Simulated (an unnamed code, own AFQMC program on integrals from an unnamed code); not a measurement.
# InH₃+ (doublet): quantum Monte Carlo beside coupled cluster at distance In1–H3 = 2.040 Å, def2-SVP, part 2 of 2

unnamed code, Gaussian basis, and an in-house AFQMC program on its integrals; all values are calculated; def2-SVP, frozen cores.

### Step 10. Full CI

in.yaml reads:

```yaml
hamiltonian:
  integrals:
    folder: ../ham
correlation: {method: fci}
```

The run is started by

```bash
$ dft run in.yaml --threads 1 --pin off --events-out ev --progress --plain --max-ram 24576MiB --backend cuda --devices 0, --max-vram 18GiB
```

Output:

```text
Functional definition: HF
  name "HF"
  cite "Fock, Z. Phys. 61, 126 (1930) doi:10.1007/BF01340294"
  parent pbe
  exchange = exact_x
  correlation = 0
reference -5185.51613496 eV, -190.5642030907 hartree; 3, 2 occupied and 29, 30 virtual orbitals, 492 factors
state -5187.43664582 eV, -190.6347805630 hartree
Total energy: -5187.43664582 eV, -190.6347805630 hartree
```

Wall time 17 s (1 × NVIDIA H100 80GB HBM3 with 1 thread of AMD EPYC 7R13 (Zen 3), shared host); peak host memory 1.5 GiB.

From the report: 1,254,272 determinants.

### Step 11. Full CI (quartet)

in.yaml reads:

```yaml
crystal:
  periodic: [false, false, false]
  atoms:
    - {symbol: In, position_ang: [0.000000, -0.018551, 0.003721]}
    - {symbol: H, position_ang: [0.000000, 2.333288, -0.065267]}
    - {symbol: H, position_ang: [0.000000, -0.171993, -2.030500]}
    - {symbol: H, position_ang: [0.000000, -0.048097, 1.671843]}
basis:
  gaussian: {orbitals: def2-SVP}
total_charge: 1
magnetization: {spin_polarized: false, initial_magnetization: 3}
correlation: {method: fci, electrons: outside_noble_gas}
```

Same command.

Output:

```text
Functional definition: HF
  name "HF"
  cite "Fock, Z. Phys. 61, 126 (1930) doi:10.1007/BF01340294"
  parent pbe
  exchange = exact_x
  correlation = 0
870 factors; integrals over basis functions are off by at most 2.4e-7 eV
mean field evaluation 1: about -5180.8574 eV, gradient 7.3e0 eV
mean field evaluation 2: about -5180.8892 eV, gradient 7.2e0 eV
mean field evaluation 4: about -5181.8534 eV, gradient 9.4e-1 eV
mean field evaluation 8: about -5181.8725 eV, gradient 2.4e-1 eV
mean field evaluation 16: about -5179.5576 eV, gradient 9.9e0 eV
mean field evaluation 32: about -5181.7503 eV, gradient 2.0e0 eV
mean field -5181.87656119 eV, -190.4304512217 hartree, gradient 2.1e-6 eV, S^2 3.750000; 4 other end points of the search recorded, 0 dependent functions left out
9 core orbitals not correlated: weight in the atoms' cores, before any rotation towards them, 0.996 or more for the frozen orbitals, at most 0.003 for the correlated occupied ones
reference -5181.87656119 eV, -190.4304512217 hartree; 4, 1 occupied and 28, 31 virtual orbitals, 870 factors
state -5183.33769669 eV, -190.4841469609 hartree
Total energy: -5183.33769669 eV, -190.4841469609 hartree
```

Wall time 17 s (1 × NVIDIA H100 80GB HBM3 with 1 thread of AMD EPYC 7R13 (Zen 3), shared host); peak host memory 1.5 GiB.

From the report: 582,464 determinants, symmetry A'.

### Step 12. CCSDT(Q) on UHF

Changes to in.yaml since step 11:

```diff
@@ -10,3 +10,3 @@
 total_charge: 1
-magnetization: {spin_polarized: false, initial_magnetization: 3}
-correlation: {method: fci, electrons: outside_noble_gas}
+magnetization: {spin_polarized: true, initial_magnetization: 1}
+correlation: {method: ccsdt_q, electrons: outside_noble_gas}
```

The command is unchanged.

Output (excerpt; [...] marks lines left out):

```text
Functional definition: HF
  name "HF"
  cite "Fock, Z. Phys. 61, 126 (1930) doi:10.1007/BF01340294"
  parent pbe
[...]
870 factors; integrals over basis functions are off by at most 2.4e-7 eV
[...]
mean field -5185.51619850 eV, -190.5642054256 hartree, gradient 1.9e-6 eV, S^2 0.761418; 3 other end points of the search recorded, 0 dependent functions left out
determinant -5185.51619850 eV, -190.5642054256 hartree, with singles and doubles -5187.42000765 eV, -190.6341691216 hartree
determinant -5182.25121706 eV, -190.4442195710 hartree, with singles and doubles -5184.29437521 eV, -190.5193042481 hartree
9 core orbitals not correlated: weight in the atoms' cores, before any rotation towards them, 0.995 or more for the frozen orbitals, at most 0.003 for the correlated occupied ones
reference -5185.51619850 eV, -190.5642054256 hartree; 3, 2 occupied and 29, 30 virtual orbitals, 870 factors
second order -1.34191840 eV of doubles, -0.00000000 eV of singles
cycle   1  -1.66475653 eV  change   -3.2e-1 eV  update   5.9e-2
[...]
cycle  19  -1.91921796 eV  change    5.0e-7 eV  update   4.0e-7
perturbative correction -0.00083507 eV, -0.0000306881 hartree
Total energy: -5187.43625152 eV, -190.6347660729 hartree
```

It took 25 s on 1 × NVIDIA H100 80GB HBM3 with 1 thread of AMD EPYC 7R13 (Zen 3), shared host; peak host memory 1.5 GiB.

From the report: ⟨S²⟩ of the determinant 0.761 (pure doublet: 0.75); correlation -1.9201 eV; T1 0.023; largest double amplitude 0.13.

### Step 13. CCSDTQ on UHF

Changes to in.yaml since step 12:

```diff
@@ -11,2 +11,2 @@
 magnetization: {spin_polarized: true, initial_magnetization: 1}
-correlation: {method: ccsdt_q, electrons: outside_noble_gas}
+correlation: {method: ccsdtq, electrons: outside_noble_gas}
```

Same command.

Output (excerpt; [...] marks lines left out):

```text
Functional definition: HF
  name "HF"
  cite "Fock, Z. Phys. 61, 126 (1930) doi:10.1007/BF01340294"
  parent pbe
[...]
870 factors; integrals over basis functions are off by at most 2.4e-7 eV
[...]
mean field -5185.51619850 eV, -190.5642054256 hartree, gradient 1.9e-6 eV, S^2 0.761418; 3 other end points of the search recorded, 0 dependent functions left out
determinant -5185.51619850 eV, -190.5642054256 hartree, with singles and doubles -5187.42000765 eV, -190.6341691216 hartree
determinant -5182.25121706 eV, -190.4442195710 hartree, with singles and doubles -5184.29437521 eV, -190.5193042481 hartree
9 core orbitals not correlated: weight in the atoms' cores, before any rotation towards them, 0.995 or more for the frozen orbitals, at most 0.003 for the correlated occupied ones
reference -5185.51619850 eV, -190.5642054256 hartree; 3, 2 occupied and 29, 30 virtual orbitals, 870 factors
second order -1.34191840 eV of doubles, -0.00000000 eV of singles
cycle   1  -1.66475653 eV  change   -3.2e-1 eV  update   5.9e-2
[...]
cycle  21  -1.92051211 eV  change   -6.0e-8 eV  update   4.9e-7
Total energy: -5187.43671061 eV, -190.6347829440 hartree
```

Run time: 23 s. Hardware: 1 × NVIDIA H100 80GB HBM3 with 1 thread of AMD EPYC 7R13 (Zen 3), shared host; peak host memory 1.5 GiB.

From the report: ⟨S²⟩ of the determinant 0.761 (pure doublet: 0.75); correlation -1.9205 eV; T1 0.023; largest double amplitude 0.13.

### Step 14. Phaseless AFQMC, CISD trial on UHF

It reads the integrals that the CCSD(T) run on this determinant wrote.

The run is started by

```bash
$ afqmc ham --method phaseless --trial cisd --walkers 4000 --populations 20 --least-time 60 --time-step 0.005 --steps-per-block 50 --equilibration-blocks 28 --max-blocks 4000 --target-error 0.00014 --factor-cut 1e-05 --start spin_pure --seed 3896 --release-times 0.24,0.51,0.99,1.62,2.4 --release-step 0.03 --release-every 3 --taylor-order 6
```

Output:

```text
orbitals 32  electrons 3 2  factors 249 of 492
reference energy -190.56420309 Eh
CCSD correlation -0.06903604 Eh in 13 cycles, weight of the determinant in the CISD state 0.9302
energy of the start -190.633142 Eh
 block  time / (1/Eh)  mean weight  energy / Eh
     1     0.250  0.9999  -190.632971
     2     0.500  1.0000  -190.633038
     3     0.750  0.9998  -190.633200
     4     1.000  0.9999  -190.633342
     5     1.250  1.0000  -190.633480
     6     1.500  1.0000  -190.633626
     7     1.750  0.9999  -190.633773
     8     2.000  1.0000  -190.633928
     9     2.250  1.0001  -190.634016
    10     2.500  1.0000  -190.634122
    11     2.750  0.9999  -190.634187
    12     3.000  0.9999  -190.634231
    13     3.250  1.0001  -190.634240
    14     3.500  1.0001  -190.634363
    15     3.750  0.9999  -190.634476
    16     4.000  1.0000  -190.634391
    17     4.250  1.0000  -190.634528
    18     4.500  1.0000  -190.634509
    19     4.750  0.9998  -190.634507
    20     5.000  1.0001  -190.634392
    21     5.250  0.9999  -190.634396
    22     5.500  1.0000  -190.634479
    23     5.750  0.9999  -190.634549
    24     6.000  0.9999  -190.634667
    25     6.250  0.9999  -190.634467
    26     6.500  1.0000  -190.634451
    27     6.750  0.9999  -190.634512
    28     7.000  1.0001  -190.634538
    29     7.250  0.9999  -190.634629
    30     7.500  1.0002  -190.634582
    31     7.750  1.0001  -190.634598
    32     8.000  0.9999  -190.634630
    33     8.250  1.0000  -190.634639
    34     8.500  1.0002  -190.634663
    35     8.750  1.0002  -190.634536
    36     9.000  1.0002  -190.634525
    37     9.250  1.0000  -190.634506
    38     9.500  1.0000  -190.634655
    39     9.750  1.0000  -190.634585
    40    10.000  0.9999  -190.634572
    41    10.250  0.9999  -190.634618
    42    10.500  0.9999  -190.634570
    43    10.750  0.9999  -190.634585
    44    11.000  0.9999  -190.634684
    45    11.250  1.0001  -190.634756
    46    11.500  0.9999  -190.634687
    47    11.750  1.0001  -190.634740
    48    12.000  0.9999  -190.634805
    49    12.250  1.0000  -190.634681
    50    12.500  1.0000  -190.634774
    51    12.750  1.0001  -190.634756
    52    13.000  1.0000  -190.634845
    53    13.250  1.0001  -190.634753
    54    13.500  0.9999  -190.634675
    55    13.750  1.0000  -190.634628
    56    14.000  1.0000  -190.634694
    57    14.250  1.0001  -190.634900
    58    14.500  1.0000  -190.634755
    59    14.750  0.9999  -190.634743
    60    15.000  1.0003  -190.634739
    61    15.250  1.0001  -190.634735
    62    15.500  1.0000  -190.634790
    63    15.750  1.0003  -190.634640
    64    16.000  0.9999  -190.634558
    65    16.250  1.0002  -190.634601
    66    16.500  1.0001  -190.634646
    67    16.750  0.9999  -190.634618
    68    17.000  1.0000  -190.634543
    69    17.250  0.9999  -190.634666
    70    17.500  1.0000  -190.634620
    71    17.750  1.0000  -190.634557
    72    18.000  1.0001  -190.634502
    73    18.250  0.9999  -190.634665
    74    18.500  0.9999  -190.634593
    75    18.750  0.9999  -190.634623
    76    19.000  1.0001  -190.634552
    77    19.250  1.0000  -190.634514
    78    19.500  1.0000  -190.634565
error from the spread of 20 populations
released: time / (1/Eh)  energy / Eh  error  mean overlap
  0.24  -190.634647  0.000035  0.9987
  0.51  -190.634671  0.000031  0.9986
  0.99  -190.634741  0.000025  0.9958
  1.62  -190.634723  0.000024  0.9924
  2.40  -190.634741  0.000022  0.9926
energy -190.634650 +/- 0.000034 Eh
```

Energy -5187.4331 ± 0.0009 eV. Caveats: constraint bias not in the error.

### Step 15. All levels side by side


On the UHF determinant, counted from CCSDTQ (a yardstick, not exact):

```csv
level,energy (eV),from CCSDTQ (kcal/mol),statistical error (kcal/mol)
HF,-5185.5161,+44.29,
MP2,-5186.8580,+13.34,
CCSD,-5187.3947,+0.97,
CCSD(T),-5187.4226,+0.32,
CCSDT(Q),-5187.4363,+0.01,
CCSDTQ,-5187.4367,0.00,
"Phaseless AFQMC, CISD trial, step 0.005, 4000 walkers",-5187.4331,+0.08,0.02
```

The functionals' totals stand on their own zeros and serve differences with other points: PBE -5211.074 eV; r2SCAN -5212.989 eV; PBE0 -5211.050 eV; B3LYP -5213.112 eV; wB97M-V -5209.112 eV; B2PLYP -5203.195 eV.

### Step 16. What came out

This closing draws on all 2 parts.

| quantity | value |
| --- | --- |
| CCSD(T) on UHF from CCSDTQ | +0.32 kcal/mol |
| Phaseless AFQMC, CISD trial on UHF from CCSDTQ | +0.08 ± 0.02 kcal/mol |

**Reading.** On UHF the phaseless walk with the CISD trial lies +0.08 kcal/mol from CCSDTQ, 4 times its error bar. Error bars are statistical and leave out the constraint, the time step and what remains of the start. In carries a core potential, and spin-orbit coupling is left out.
